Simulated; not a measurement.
# Sb: stress in a strained cell, part 2 of 2

Aim: deform Sb (equal xx and yy strain of +2 %) and compute stress, forces and field gradients with LAPW, PAW and all-electron datasets made for the crystal.

DFT PBE; a database cell (COD). «Crystal datasets» are all-electron PAW datasets made for this crystal.

### Step 5. Datasets made for this crystal

Contents of input.yaml:

```yaml
crystal:
  lattice:
    - [3.4363801831, 0.0, 0.0]
    - [-1.7181900916, 2.9759925356, 0.0]
    - [0.0, 0.0, 5.33]
  atoms:
    - { symbol: Sb, position: [0.3333333333, 0.6666666667, 0.25] }
    - { symbol: Sb, position: [0.6666666667, 0.3333333333, 0.75] }
kpoints:
  mp_grid: { grid: [12, 12, 7] }
scf:
  occupations: { method: fermi_dirac, width: 0.05 }
hamiltonian:
  xc: pbe
  pseudopotentials: { kind: all_electron, datasets: crystal }
output:
  forces: true
  stress: true
  eigenvalues: true
  efg: { contact_densities: true }
```

Launch:

```
dft run input.yaml --threads 1 --pin off --max-ram 3072MiB --backend cpu --events-out ev --progress --plain --runs-dir out
```

What it wrote:

```text
hamiltonian.pseudopotentials.datasets: crystal makes datasets for this crystal and solves the spheres of its atoms anew in each pass: cutoff 160.0 eV, the density's 640.0 eV; for an error of 0.50 meV an atom under PBE, 1.0 meV for the cell; an energy difference from a run of another recipe may be off by several times the error for the cell, under r2SCAN by more, where some 0.1 meV an atom stays at smaller errors; Sb in spheres of 1.376 Å, 5 of its electrons in bands, 10 on its site; only band paths and densities of states list, in semicore columns, the levels of the semicore shells that are solved separately: 4d of Sb
Sb: output.efg is read without spin–orbit coupling, which moves field gradients at and beside such atoms by some per cent and up to a factor of two; PAW files take it under magnetization.noncollinear and magnetization.spin_orbit
Engine: dft
Pseudopotentials: kind: all_electron
Pseudopotential: Sb, paw, valence charge 15, recommended cutoff 160 eV (normal), Koelling and Harmon's equation, gaussian nucleus
Functional definition: PBE
  parameter kappa = 0.804
  parameter beta = 0.06672455060314922
  exchange = pbe_x(kappa = kappa, mu = beta*pi^2/3)
  correlation = pbe_c(beta = beta)
Crystal: 2 atoms, lattice volume = 54.508 Å³
Basis set: ecut = 160 eV, 263 PW (Γ), exchange–correlation on 30×30×48 points (8 copies of the dense FFT grid, shifted against one another)
Bands: 9, of which v1, the nominal top of the filled ones, is band 5 counted from 1 (4 counted from 0)
Symmetry: 24 space group operations
Space group: P63/mmc (ITA 194), of the structure as read, at distance tolerance 3.8e-5 Å
k-points: 76 of 1008
Non-local potential: Sb, projectors of the file, l = 0: 1, l = 1: 1
PAW form: soft (Blöchl's): semilocal exchange-correlation on the pseudo side does not see the compensation charge
PAW one-centre angular grid: Sb, 110 points (default); XC on its mesh's 1863 points in the sphere
Initial density: superposition of atomic densities (neutral atoms: chi_scale 0, normalization atom)
Initial wavefunctions: pseudopotential atomic-orbital guess
Functional: x = pbe(κ = 0.804, μ = 0.2195149727645171), c = pbe(β = 0.06672455060314922)
iter 1 solved again at ethr=6.86e-4 eV; its pass at ethr=1.00e-1 eV (dr2=6.86e-2 eV) is discarded
SCF iter   1: F=—  HF=-352735.843491 eV  |F-HF|=—  |Δ(HF+E_count)|=         —  Δρ=8.86e-3  dr2=4.85e-2  ethr=6.86e-4  ⟨swp⟩=5.4  Hψ=5182  notcnv=0
preconditioner: auto → none  [metal: Δε(μ)=0.085 eV  Ē_g=8.423 eV  σ=0.050 eV  W_gap=0.35  n_scr=2 (ndim 8)  ℏωp=15.9 eV  f_vac=0.000  D(μ)=1.06/eV (n_scr^D=2)  sad-step TF]
SCF iter   2: F=—  HF=-352735.835537 eV  |F-HF|=—  |Δ(HF+E_count)|=   7.95e-3  Δρ=5.56e-3  dr2=1.98e-2  ethr=4.85e-4  ⟨swp⟩=3.5  Hψ=1620  notcnv=0  defer=14
iter 3 solved again at ethr=6.92e-7 eV; its pass at ethr=1.98e-4 eV (dr2=6.92e-5 eV) is discarded
SCF iter   3: F=—  HF=-352735.829407 eV  |F-HF|=—  |Δ(HF+E_count)|=   6.13e-3  Δρ=3.59e-4  dr2=5.64e-5  ethr=6.92e-7  ⟨swp⟩=3.2  Hψ=3353  notcnv=0  defer=3
eigensolver tolerance schedule: the retry pair's looser diagonalisation over-reported the residual by 0.23 of it (diagonalisation noise at 0.23 of the residual, at the tolerance the schedule requests for it); recorded, not acted on — ethr = c·dr2/N_el stays at c = 1.0e-1
SCF iter   4: F=—  HF=-352735.829128 eV  |F-HF|=—  |Δ(HF+E_count)|=   2.79e-4  Δρ=1.94e-4  dr2=2.20e-5  ethr=5.64e-7  ⟨swp⟩=2.0  Hψ=1097  notcnv=0  defer=3
SCF iter   5: F=—  HF=-352735.829072 eV  |F-HF|=—  |Δ(HF+E_count)|=   5.62e-5  Δρ=2.32e-5  dr2=3.27e-7  ethr=2.20e-7  ⟨swp⟩=3.0  Hψ=1293  notcnv=0  defer=3
SCF iter   6: F=-352735.829072 eV  HF=-352735.829072 eV  |F-HF|=3.90e-9  |Δ(HF+E_count)|=   4.79e-7  Δρ=4.01e-6  dr2=3.42e-9  ethr=3.27e-9  ⟨swp⟩=2.5  Hψ=1132  notcnv=0  defer=3
SCF 1 converged in 6 iterations: F = -352735.829074 eV  dr2 = 3.42e-9
  Residual-converged pass: ⟨swp⟩=3.7  Hψ=1528  notcnv=0  max |occ|·‖R‖ = 5.3e-6 eV (tolerance 5.3e-6 eV)  dr2=3.09e-9  dr2_onsite=1.54e-8  max |Δocc| = 1.3e-9
SCF converged after 6 iterations
Free energy (F): -352735.829074 eV
Harris-Foulkes:  -352735.829074 eV  (|F-HF|=3.90e-9)
Internal energy: -352735.819916 eV  (E = F + TS)
E sigma→0 (E₀):  -352735.824495 eV
Entropy (-TS):   -0.009158 eV (-4.579 meV/atom)
Past the cutoff: the bands carry plane waves up to 1.75 times it, of which those up to 1.5 times it add -0.000108 eV an atom, each by itself; the spheres take 0.000103 eV an atom off the energy for waves past 1.75 times it
By the cutoff:   a pressure is off by up to 0.005 GPa (1.2 times the spheres' own share and the shells' term, over an atom's volume, and 0.004 GPa: a bound that held against runs at twice the plane waves)
Past the cutoffs: a stress includes 0.0036 GPa for waves and charges beyond them, in addition to the slope of what the spheres take
In the spheres:  the bands' charges fall short by 2.3e-7 e at most (sound up to 1e-3), those of shells solved beside the bands by 6.7e-7 e (sound up to 5e-4)
Fermi energy:    14.409981 eV
--- Per-component energies (eV) ---
  The terms above E_closure are by the made datasets' own strengths, without shells solved beside the bands.
--- Forces (eV/Å), atoms counted from 1 ---
  atom   1  Sb     0.00000000    -0.00000000     0.00000000
  atom   2  Sb    -0.00000000     0.00000000     0.00000000
  max |Σ_I F_I| component: 0.00e0 eV/Å
--- Stress (GPa, compression-positive) ---
        0.427355      -0.000000       0.000000
        0.000000       0.427355       0.000000
        0.000000       0.000000       0.183235
  P = ⅓ Tr σ = 0.3460 GPa (3.460 kbar)
  It holds what live shells' own plane waves past their cutoff add
--- PAW observables at the nuclei: V_zz in 10²¹ V/m², potentials from the cell's mean, atoms counted from 1 ---
  atom   1  Sb V_zz =    +2.156894   η = 0.0000   by run symmetry: allowed
            electrostatic potential = -8411.405546 V   contact ρ = 1350034.881689 e/Å³
  atom   2  Sb V_zz =    +2.156894   η = 0.0000   by run symmetry: allowed
            electrostatic potential = -8411.405546 V   contact ρ = 1350034.881689 e/Å³
--- Band table (eV; the first three rows and the last of 76) ---
  k-point 0: bands = ["1.5634", "5.7526", "8.7595", "17.3588", "17.3588", "19.1549", "19.1549", "20.3749", "21.5099"]
  k-point 1: bands = ["1.6719", "5.1841", "9.5416", "17.4423", "17.4423", "19.0742", "19.0742", "19.4477", "21.5977"]
  k-point 2: bands = ["1.9969", "4.1959", "11.1655", "17.4746", "17.6822", "17.6822", "18.8314", "18.8314", "21.8631"]
  k-point 75: bands = ["6.3857", "6.3857", "10.1400", "10.1400", "10.9244", "11.6497", "17.5772", "17.5772", "21.9330"]
  guard bands above this table: 0 of the run's 9 bands, where the rule asks 2: the bands that hold charge and the lowest empty level above them stay in the table. A level can be missing at the table's top as with no guard band: raise scf.n_extra_bands
```

It took 3.3 s on 1 thread of Intel Xeon 6975P-C (Granite Rapids), shared host; peak memory 0.44 GiB.

This run gives: pressure 0.35 GPa; no gap; Vzz Sb1 2.16 (η = 0.00) (10²¹ V/m²).

### Step 6. Side by side

Stress (GPa, compression positive):

```csv
method,xx,yy,zz,yz,xz,xy
LAPW,0.43,0.43,0.18,0.00,0.00,0.00
PAW,0.42,0.42,0.18,0.00,0.00,0.00
crystal datasets,0.43,0.43,0.18,0.00,0.00,0.00
```

| method | pressure (GPa) | Vzz Sb1 (10²¹ V/m²) | SCF cycles, all passes |
| --- | --- | --- | --- |
| LAPW | 0.35 | – | 7 |
| PAW | 0.34 | 2.20 | 6 |
| crystal datasets | 0.35 | 2.16 | 6 |

### Step 7. Summary of results

The summary covers parts 1 to 2.

```
                                 quantity                                           value
                                 pressure  LAPW 0.35, PAW 0.34, crystal datasets 0.35 GPa
largest shear or deviatoric stress (LAPW)                                        0.16 GPa
```

What this shows: The largest part of the stress beyond the pressure is 0.16 GPa in size, in the zz component; the atoms are carried along and not relaxed. No run of the undeformed cell stands beside it, so the pressure holds what the given cell had before the change. PAW: stress within 0.01 GPa of LAPW. Crystal datasets: stress within 0.01 GPa of LAPW. Spin-orbit coupling is left out, though the cell holds Sb; in elements this heavy it can shift bands and gaps by tenths of an eV.
